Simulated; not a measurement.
# SiS2: ab initio molecular dynamics

Aim: for SiS2, run short molecular dynamics at set temperatures.

Program: an electronic-structure code. Level of theory: DFT PBEsol, scalar-relativistic, plane waves, PAW. These are calculated values, not measurements.

### 1 The structure to begin with

Symmetry: I-42d, No. 122, tetragonal system. The conventional cell has a = 5.420 Å, b = 5.420 Å, c = 8.718 Å, α = 90.00°, β = 90.00°, γ = 90.00°. Around Si (site symmetry -4) lie 4 S at 2.13 Å. S (site symmetry 2) has 2 Si at 2.13 Å as nearest neighbours.

Structure file:

```cif
data_structure
_symmetry_space_group_name_H-M 'P 1'
_symmetry_Int_Tables_number 1
_cell_length_a 5.8042
_cell_length_b 5.8042
_cell_length_c 5.8042
_cell_angle_alpha 124.333
_cell_angle_beta 124.333
_cell_angle_gamma 82.645
_cell_volume 128.05
loop_
_atom_site_label
_atom_site_type_symbol
_atom_site_fract_x
_atom_site_fract_y
_atom_site_fract_z
_atom_site_occupancy
Si1 Si 0.00000 0.00000 0.00000 1
Si2 Si 0.75000 0.25000 0.50000 1
S1 S 0.37500 0.35220 0.47720 1
S2 S 0.64780 0.12500 0.02280 1
S3 S 0.87500 0.89780 0.52280 1
S4 S 0.10220 0.62500 0.97720 1
```

Source of the structure: the Crystallography Open Database.

### 2 Probe: one point at the start

The input, input.yaml:

```yaml
crystal:
  lattice:
    - [-2.71, 2.71, 4.359]
    - [2.71, -2.71, 4.359]
    - [2.71, 2.71, -4.359]
  atoms:
    - { symbol: Si, position: [0.0, 0.0, 0.0] }
    - { symbol: Si, position: [0.75, 0.25, 0.5] }
    - { symbol: S, position: [0.375, 0.3522, 0.4772] }
    - { symbol: S, position: [0.6478, 0.125, 0.0228] }
    - { symbol: S, position: [0.875, 0.8978, 0.5228] }
    - { symbol: S, position: [0.1022, 0.625, 0.9772] }
basis:
  ecutwfc: 420
kpoints:
  mp_grid: { grid: [6, 6, 6] }
hamiltonian:
  xc: pbesol
scf:
  occupations: { method: gaussian, width: 0.1 }
output:
  forces: true
  stress: true
  eigenvalues: true
```

Command:

```bash
$ dft run input.yaml --threads 4 --pin off --max-ram 5120MiB --backend cpu --events-out ev --progress --plain --runs-dir out
```

The log of the run (excerpt; [...] marks lines left out):

```text
[...]
SCF converged after 6 iterations
Free energy (F): -4786.468462 eV
[...]
E sigma→0 (E₀):  -4786.468462 eV
Fermi energy:    5.448293 eV
[...]
--- Forces (eV/Å), atoms counted from 1 ---
  atom   1  Si    -0.00000000     0.00000000     0.00000000
  atom   2  Si    -0.00000000     0.00000000     0.00000000
  atom   3  S      0.17724648     0.00000000     0.00000000
  atom   4  S     -0.00000000    -0.17724648     0.00000000
  atom   5  S     -0.17724648     0.00000000     0.00000000
  atom   6  S     -0.00000000     0.17724648     0.00000000
[...]
--- Stress (GPa, compression-positive) ---
        1.420682      -0.000000       0.000000
        0.000000       1.420682      -0.000000
        0.000000      -0.000000       0.733290
  P = ⅓ Tr σ = 1.1916 GPa (11.916 kbar)
--- Band table (eV; the first three rows and the last of 30) ---
  k-point 0: bands = ["-10.3480", "-7.8713", "-7.8713", "-7.3763", "-4.3952", "-0.9224", "-0.9224", "-0.2980", "-0.1357", "0.5949", "2.0311", "2.4948", "2.4948", "3.5621", "3.5621", "3.8994", "6.8598", "8.0912", "8.1850", "9.6003", "9.6003"]
[...]
```

Wall time 1.6 s (4 threads of an x86-64 CPU, shared host); peak memory 0.45 GiB.

The cell is taken as given, not relaxed at this level.

### 3 The perfect supercell on the trajectory's mesh

The input, input.yaml:

```yaml
crystal:
  lattice:
    - [2.71, 2.71, -4.359]
    - [5.42, -5.42, 0.0]
    - [-8.13, -2.71, -4.359]
  atoms:
    - { symbol: Si, position: [0.3333333333, 0.3333333333, 0.6666666667] }
    - { symbol: Si, position: [0.6666666667, 0.6666666667, 0.3333333333] }
    - { symbol: Si, position: [0.0, 0.0, 0.0] }
    - { symbol: Si, position: [0.1666666667, 0.9166666667, 0.3333333333] }
    - { symbol: Si, position: [0.5, 0.25, 0.0] }
    - { symbol: Si, position: [0.8333333333, 0.5833333333, 0.6666666667] }
    - { symbol: S, position: [0.3257333333, 0.2007333333, 0.4242666667] }
    - { symbol: S, position: [0.6590666667, 0.5340666667, 0.0909333333] }
    - { symbol: S, position: [0.9924, 0.8674, 0.7576] }
    - { symbol: S, position: [0.8409333333, 0.9431333333, 0.4090666667] }
    - { symbol: S, position: [0.1742666667, 0.2764666667, 0.0757333333] }
    - { symbol: S, position: [0.5076, 0.6098, 0.7424] }
    - { symbol: S, position: [0.6742666667, 0.0492666667, 0.0757333333] }
    - { symbol: S, position: [0.0076, 0.3826, 0.7424] }
    - { symbol: S, position: [0.3409333333, 0.7159333333, 0.4090666667] }
    - { symbol: S, position: [0.8257333333, 0.4735333333, 0.4242666667] }
    - { symbol: S, position: [0.1590666667, 0.8068666667, 0.0909333333] }
    - { symbol: S, position: [0.4924, 0.1402, 0.7576] }
  symmetry: { detect: false }
basis:
  ecutwfc: 420
kpoints:
  mp_grid: { grid: [2, 2, 2], shift: [0.5, 0.5, 0.5] }
hamiltonian:
  xc: pbesol
scf:
  occupations: { method: gaussian, width: 0.1 }
output:
  forces: true
  stress: true
  eigenvalues: true
```

Command:

```bash
$ dft run input.yaml --threads 4 --pin off --max-ram 5120MiB --backend cpu --events-out ev --progress --plain --runs-dir out
```

The log of the run (excerpt; [...] marks lines left out):

```text
Warning: RAYON_NUM_THREADS=4 ignored (pool sized by the plan → 4); use --threads N
[...]
Pseudopotentials: kind: paw
Pseudopotential: Si, paw, valence charge 4, recommended cutoff 420 eV (normal), Si.paw
Pseudopotential: S, paw, valence charge 6, recommended cutoff 420 eV (normal), S.paw
Functional definition: PBEsol
[...]
Crystal: 18 atoms, lattice volume = 384.155 Å³
Basis set: ecut = 420 eV, 7501 PW (Γ), exchange–correlation on 80×108×144 points (8 copies of the dense FFT grid, shifted against one another)
Bands: 66, of which v1, the nominal top of the filled ones, is band 48 counted from 1 (47 counted from 0)
Symmetry: 1 space group operations
k-points: 4 of 8 (time reversal used)
[...]
SCF iter   1: F=—  HF=-14359.488366 eV  |F-HF|=—  |Δ(HF+E_count)|=         —  Δρ=3.75e-3  dr2=7.46e-2  ethr=1.77e-3  ⟨swp⟩=10.0  Hψ=1423  notcnv=0
[...]
SCF iter   7: F=-14359.469779 eV  HF=-14359.469779 eV  |F-HF|=9.37e-10  |Δ(HF+E_count)|=   1.06e-7  Δρ=1.33e-6  dr2=9.95e-9  ethr=1.04e-10  ⟨swp⟩=9.0  Hψ=949  notcnv=0
[...]
SCF converged after 7 iterations
Free energy (F): -14359.469779 eV
[...]
E sigma→0 (E₀):  -14359.469779 eV
Fermi energy:    5.678756 eV
[...]
--- Forces (eV/Å), atoms counted from 1 ---
  atom   1  Si    -0.01347831     0.00292576    -0.00664497
  atom   2  Si    -0.01348286     0.00293091    -0.00664747
  atom   3  Si    -0.01347264     0.00294442    -0.00664322
  atom   4  Si     0.00203476    -0.01351908    -0.00618694
  atom   5  Si     0.00203097    -0.01351778    -0.00617911
  atom   6  Si     0.00202362    -0.01352086    -0.00618354
  atom   7  S      0.17939248     0.02218244     0.00081780
  atom   8  S      0.17938543     0.02218404     0.00081669
[...]
--- Stress (GPa, compression-positive) ---
        1.342098       0.085861       0.031955
        0.085861       1.335029       0.038939
        0.031955       0.038939       0.733782
  P = ⅓ Tr σ = 1.1370 GPa (11.370 kbar)
--- Band table (eV) ---
[...]
```

It took 3 s on 4 threads of an x86-64 CPU, shared host; peak memory 0.78 GiB.

### 4 A trajectory at 1200 K

30 steps of 12 fs with a Langevin thermostat, velocities drawn for 1200 K, at 1.04 times the reference volume.

Changes to input.yaml since step 3:

```diff
@@ -2,5 +2,5 @@
   lattice:
-    - [2.71, 2.71, -4.359]
-    - [5.42, -5.42, 0.0]
-    - [-8.13, -2.71, -4.359]
+    - [2.7456619844, 2.7456619844, -4.4163618413]
+    - [5.4913239687, -5.4913239687, 0.0]
+    - [-8.2369859531, -2.7456619844, -4.4163618413]
   atoms:
@@ -24,3 +24,2 @@
     - { symbol: S, position: [0.4924, 0.1402, 0.7576] }
-  symmetry: { detect: false }
 basis:
@@ -32,3 +31,5 @@
 scf:
-  occupations: { method: gaussian, width: 0.1 }
+  occupations: { method: fermi_dirac, width: 0.1034 }
+  lower_state_search: "off"
+  convergence: { dr2_threshold: 1.0e-07 }
 output:
@@ -36,2 +37,9 @@
   stress: true
-  eigenvalues: true
+md:
+  timestep: 12.0
+  n_steps: 30
+  ensemble: nvt_langevin
+  temperature: 1200.0
+  initial_velocities: maxwell_boltzmann
+  seed: 14437
+  friction: 0.05
```

Command:

```bash
$ dft run input.yaml --threads 4 --pin off --max-ram 5120MiB --backend cpu --events-out ev --progress --plain --runs-dir out
```

The log of the run (excerpt; [...] marks lines left out):

```text
Warning: md: disabling space-group detection — thermal motion breaks the input geometry's symmetry, so no spatial operation reduces the k-mesh or symmetrises the density; time reversal is kept, so that k and −k are solved as one point where they differ and the mesh holds both, and exact [...]
Warning: output.stress: scf.convergence.dr2_threshold = 1e-7 eV (the SCF's general default) is looser than the 1.8e-9 eV advised for a printed stress (1e-10 eV for each atom of the cell: 18). What an SCF threshold leaves in a stress goes as its square root, and in the free energy as the [...]
Warning: RAYON_NUM_THREADS=4 ignored (pool sized by the plan → 4); use --threads N
[...]
[... 4 set-up lines as earlier in the session ...]
[...]
Crystal: 18 atoms, lattice volume = 399.521 Å³
Basis set: ecut = 420 eV, 7837 PW (Γ), exchange–correlation on 80×108×144 points (8 copies of the dense FFT grid, shifted against one another)
[...]
md step    29: t =   348.00 fs  T =   913.2 K  F+E_penalty+E_count = -14356.32497392 eV  E_kin = 2.124707 eV  P_inst = -2.5591 GPa  (8 SCF iters)
[...]
md step    30: t =   360.00 fs  T =  1002.9 K  F+E_penalty+E_count = -14356.83925913 eV  E_kin = 2.333328 eV  P_inst = -1.3736 GPa  (8 SCF iters)
SCF converged after 8 iterations
Free energy (F): -14356.839259 eV
[...]
E sigma→0 (E₀):  -14356.839230 eV
Entropy (-TS):   -0.000058 eV (-0.003 meV/atom)
Fermi energy:    5.105013 eV
[...]
--- Forces (eV/Å), atoms counted from 1 ---
  atom   1  Si     0.01816599     0.85717514     1.06552711
  atom   2  Si     0.24114687     0.09448590     1.25066934
  atom   3  Si     0.30818336     2.21224421    -2.00290773
  atom   4  Si     1.76645087    -0.30875895     0.93705619
  atom   5  Si    -0.02105879    -2.59014605    -1.35438744
  atom   6  Si    -0.15045462     1.08022157    -0.50579166
  atom   7  S     -0.12264577     0.71081415    -0.25060422
  atom   8  S     -0.26461657     0.50365003     0.25502881
[...]
--- Stress (GPa, compression-positive) ---
       -0.981710       1.414430      -0.820459
        1.414430      -2.869342      -2.141589
       -0.820459      -2.141590      -2.141247
  P = ⅓ Tr σ = -1.9974 GPa (-19.974 kbar)
--- MD trajectory: 30 steps, t = 0.0 → 360.0 fs ---
  final state: T = 1002.9 K   F+E_penalty+E_count = -14356.83925913 eV   E_kin = 2.333328 eV
```

Wall time 73 s (4 threads of an x86-64 CPU, shared host); peak memory 0.86 GiB.

### 5 Traces and frames

Step by step (energy changes from step 0; pressure with its kinetic part):

```csv
time (fs),T (K),potential (meV/atom),pressure (GPa)
0.0,1133,0.0,-1.3
12.0,503,53.4,-1.1
24.0,618,62.6,-0.6
36.0,1007,85.7,0.1
48.0,777,130.3,1.0
60.0,932,134.7,1.3
72.0,1288,84.3,1.0
84.0,796,118.9,1.6
96.0,678,135.5,1.4
108.0,713,153.5,0.9
120.0,1046,117.2,-0.7
132.0,667,153.8,-0.9
144.0,1081,138.4,-1.1
156.0,938,148.6,-1.6
168.0,794,139.8,-1.7
180.0,1098,108.1,-1.7
192.0,1108,112.3,-1.3
204.0,965,120.2,-1.4
216.0,773,153.6,-1.0
228.0,605,199.9,0.8
240.0,1078,127.6,0.4
252.0,701,109.4,0.5
264.0,926,101.4,0.9
276.0,977,98.5,0.0
288.0,864,95.6,-1.0
300.0,752,105.3,-0.7
312.0,825,117.9,-0.3
324.0,1512,140.5,-0.9
336.0,1101,166.5,-2.8
348.0,913,172.2,-2.6
360.0,1003,143.6,-1.4
```

Frames as positions (Å) and forces (eV/Å):

```xyz
18
Lattice="2.746 2.746 -4.416 5.491 -5.491 0.000 -8.237 -2.746 -4.416" Properties=species:S:1:pos:R:3:forces:R:3 pbc="T T T" time_fs=240.0 T_K=1078
Si   -2.754   -3.041   -4.026    0.999    0.827   -0.666
Si    2.580   -2.515   -4.270    0.868    1.712   -0.109
Si   -0.311   -0.039    0.379    0.494    0.445   -2.626
Si    2.530   -5.376   -2.195    1.169   -1.420    0.795
Si    2.653   -0.072   -2.021    0.146    0.883    1.166
Si   -0.060   -2.747   -6.403    1.118   -1.481    1.127
S    -1.582   -1.396   -3.239   -0.841    0.458    1.011
S     4.009   -1.266   -3.143   -1.410   -0.360   -0.156
S     1.060   -4.354   -7.457    0.303    1.221    0.738
S     3.880   -3.724   -5.286    1.663   -0.994   -2.014
S     1.264   -1.216   -0.796   -0.154    0.346   -0.248
S    -1.289   -4.075   -5.218    0.054   -0.312    0.125
S     1.241    1.270   -3.239    0.135   -1.358    1.346
S    -4.073   -4.358   -3.085   -1.220    0.678   -0.565
S     1.504   -4.109   -3.525   -1.592   -0.400    0.811
S     1.340   -1.305   -5.574   -0.114   -0.728    0.504
S     3.863   -4.252   -0.946    0.712   -0.143    0.386
S    -3.882   -1.750   -5.158   -2.331    0.627   -1.626
18
Lattice="2.746 2.746 -4.416 5.491 -5.491 0.000 -8.237 -2.746 -4.416" Properties=species:S:1:pos:R:3:forces:R:3 pbc="T T T" time_fs=360.0 T_K=1003
Si   -2.892   -2.962   -4.377    0.018    0.857    1.066
Si    2.784   -2.541   -4.204    0.241    0.094    1.251
Si   -0.227    0.052    0.447    0.308    2.212   -2.003
Si    2.563   -5.344   -2.175    1.766   -0.309    0.937
Si    2.450    0.545   -1.808   -0.021   -2.590   -1.354
Si   -0.163   -2.632   -6.146   -0.150    1.080   -0.506
S    -1.719   -1.481   -3.169   -0.123    0.711   -0.251
S     3.750   -1.043   -3.008   -0.265    0.504    0.255
S     1.012   -3.983   -7.238    0.278   -0.865   -0.996
S     4.135   -3.772   -5.264   -0.425   -0.576    0.032
S     1.292   -0.921   -0.814   -0.655   -0.120    0.866
S    -1.446   -4.229   -5.422   -0.797    1.674    0.888
S     1.113    1.535   -3.140    0.099   -0.402    0.743
S    -4.133   -3.772   -2.825    0.383   -1.479    0.047
S     1.455   -3.812   -3.036   -0.339    0.031   -0.593
S     1.411   -1.365   -5.198   -1.653    0.112   -0.984
S     3.889   -4.093   -0.833    0.600   -1.303   -0.091
S    -4.111   -1.364   -5.360    0.734    0.368    0.694
```

Pair distribution functions g(r) over the second half, up to half the cell's height:

```csv
r (Å),S-Si
1.85,0.0
1.95,0.5
2.05,4.9
2.15,9.6
2.25,6.0
2.35,1.4
2.45,0.2
2.55,0.0
2.65,0.0
2.75,0.0
```

### 6 A check of the last frame with more k-points

The input, input.yaml:

```yaml
crystal:
  lattice:
    - [2.7456619844, 2.7456619844, -4.4163618413]
    - [5.4913239687, -5.4913239687, 0.0]
    - [-8.2369859531, -2.7456619844, -4.4163618413]
  atoms:
    - { symbol: Si, position: [0.3053998082, 0.3492584831, 0.6856935126] }
    - { symbol: Si, position: [0.6493152745, 0.6360933646, 0.3025214977] }
    - { symbol: Si, position: [0.9219336336, 0.9630907038, 0.976958486] }
    - { symbol: Si, position: [0.1595155654, 0.886507003, 0.3329758357] }
    - { symbol: Si, position: [0.4548089688, 0.1507589466, 0.9546539923] }
    - { symbol: Si, position: [0.7580325867, 0.5415564072, 0.633561756] }
    - { symbol: S, position: [0.2840666407, 0.1949948069, 0.4333955697] }
    - { symbol: S, position: [0.6184038309, 0.4678142257, 0.0626866346] }
    - { symbol: S, position: [0.9121673785, 0.8181313294, 0.7266256065] }
    - { symbol: S, position: [0.8166189705, 0.9076322179, 0.3753221586] }
    - { symbol: S, position: [0.1453688577, 0.220974628, 0.0389251747] }
    - { symbol: S, position: [0.4739123344, 0.6303179234, 0.7536930533] }
    - { symbol: S, position: [0.6347381464, 0.9997198378, 0.0762601925] }
    - { symbol: S, position: [0.9465017491, 0.3136827273, 0.6930814003] }
    - { symbol: S, position: [0.3152299875, 0.6657136155, 0.3722615444] }
    - { symbol: S, position: [0.7874510616, 0.4475644043, 0.3895138001] }
    - { symbol: S, position: [0.1132746011, 0.7643426911, 0.0752325484] }
    - { symbol: S, position: [0.4768054123, 0.1182810938, 0.7369178142] }
basis:
  ecutwfc: 420
kpoints:
  mp_grid: { grid: [4, 4, 4] }
hamiltonian:
  xc: pbesol
scf:
  occupations: { method: fermi_dirac, width: 0.1034 }
output:
  forces: true
  stress: true
  eigenvalues: true
  populations: true
```

Command:

```bash
$ dft run input.yaml --threads 4 --pin off --max-ram 5120MiB --backend cpu --events-out ev --progress --plain --runs-dir out
```

The log of the run (excerpt; [...] marks lines left out):

```text
Warning: RAYON_NUM_THREADS=4 ignored (pool sized by the plan → 4); use --threads N
[...]
[... 4 set-up lines as earlier in the session ...]
[...]
Crystal: 18 atoms, lattice volume = 399.521 Å³
Basis set: ecut = 420 eV, 7837 PW (Γ), exchange–correlation on 80×108×144 points (8 copies of the dense FFT grid, shifted against one another)
Bands: 66, of which v1, the nominal top of the filled ones, is band 48 counted from 1 (47 counted from 0)
[... 1 set-up line as earlier in the session ...]
Space group: P1 (ITA 1), of the structure as read, at distance tolerance 7.4e-5 Å
k-points: 36 of 64 (time reversal used)
[...]
  atom   5  Si    -0.02261953    -2.59773800    -1.35371906
  atom   6  Si    -0.15315826     1.06012364    -0.48851181
  atom   7  S     -0.12852819     0.69207592    -0.26348710
  atom   8  S     -0.27079085     0.50134936     0.25758565
[...]
--- Stress (GPa, compression-positive) ---
       -0.930354       1.325893      -0.832903
        1.325893      -2.818811      -2.150042
       -0.832903      -2.150043      -2.158179
  P = ⅓ Tr σ = -1.9691 GPa (-19.691 kbar)
--- Band table (eV; the first three rows and the last of 36) ---
[...]
--- Löwdin populations: 18 sites ---
  site symbol       q [e]
     0     Si      3.3210
     1     Si      3.3015
     2     Si      3.3516
     3     Si      3.3138
     4     Si      3.3225
     5     Si      3.3321
     6      S      6.2896
     7      S      6.3171
     8      S      6.2260
     9      S      6.2066
    10      S      6.1963
    11      S      6.1386
    12      S      6.0813
    13      S      6.2250
    14      S      6.2099
    15      S      6.1919
    16      S      6.2983
    17      S      6.1821
  spilling = 0.015568 (of n_electrons = 96.000000)
```

Run time: 18 s. Hardware: 4 threads of an x86-64 CPU, shared host; peak memory 1.3 GiB.

By site:

```csv
atom,Löwdin electrons
Si1,3.32
Si2,3.30
Si3,3.35
Si4,3.31
Si5,3.32
Si6,3.33
S7,6.29
S8,6.32
S9,6.23
S10,6.21
S11,6.20
S12,6.14
S13,6.08
S14,6.22
S15,6.21
S16,6.19
S17,6.30
S18,6.18
```

The Löwdin counts miss 1.49 of the 96 electrons, which the atomic orbitals do not span, so they are no charges.

Against the trajectory's mesh the free energy moves by +2.3 meV/atom and the forces by up to 0.044 eV/Å.

### 7 Results

| quantity | value |
| --- | --- |
| mean temperature, second half (1200 K run) | 950 K, spread 206 K |
| mean pressure, second half (1200 K run) | -0.8 GPa |
| mean potential energy above the perfect cell (1200 K run) | 132 meV/atom |
| mean square move, first to last frame (1200 K run) | S 0.06, Si 0.10 Å² |

What this shows: Over the second half of the 1200 K run the temperature averages 950 K, with a standard deviation of 206 K. Among the stored frames no atom gets farther than 0.6 Å from its first place (drift of the whole removed), against a shortest distance of 2.16 Å, so within this short run the atoms stay near their sites. The time step is far too long for these atoms, so these means are no properties of the system. The coarse mesh of the trajectory leaves force errors of up to 0.04 eV/Å. The trajectories are far too short for converged averages.
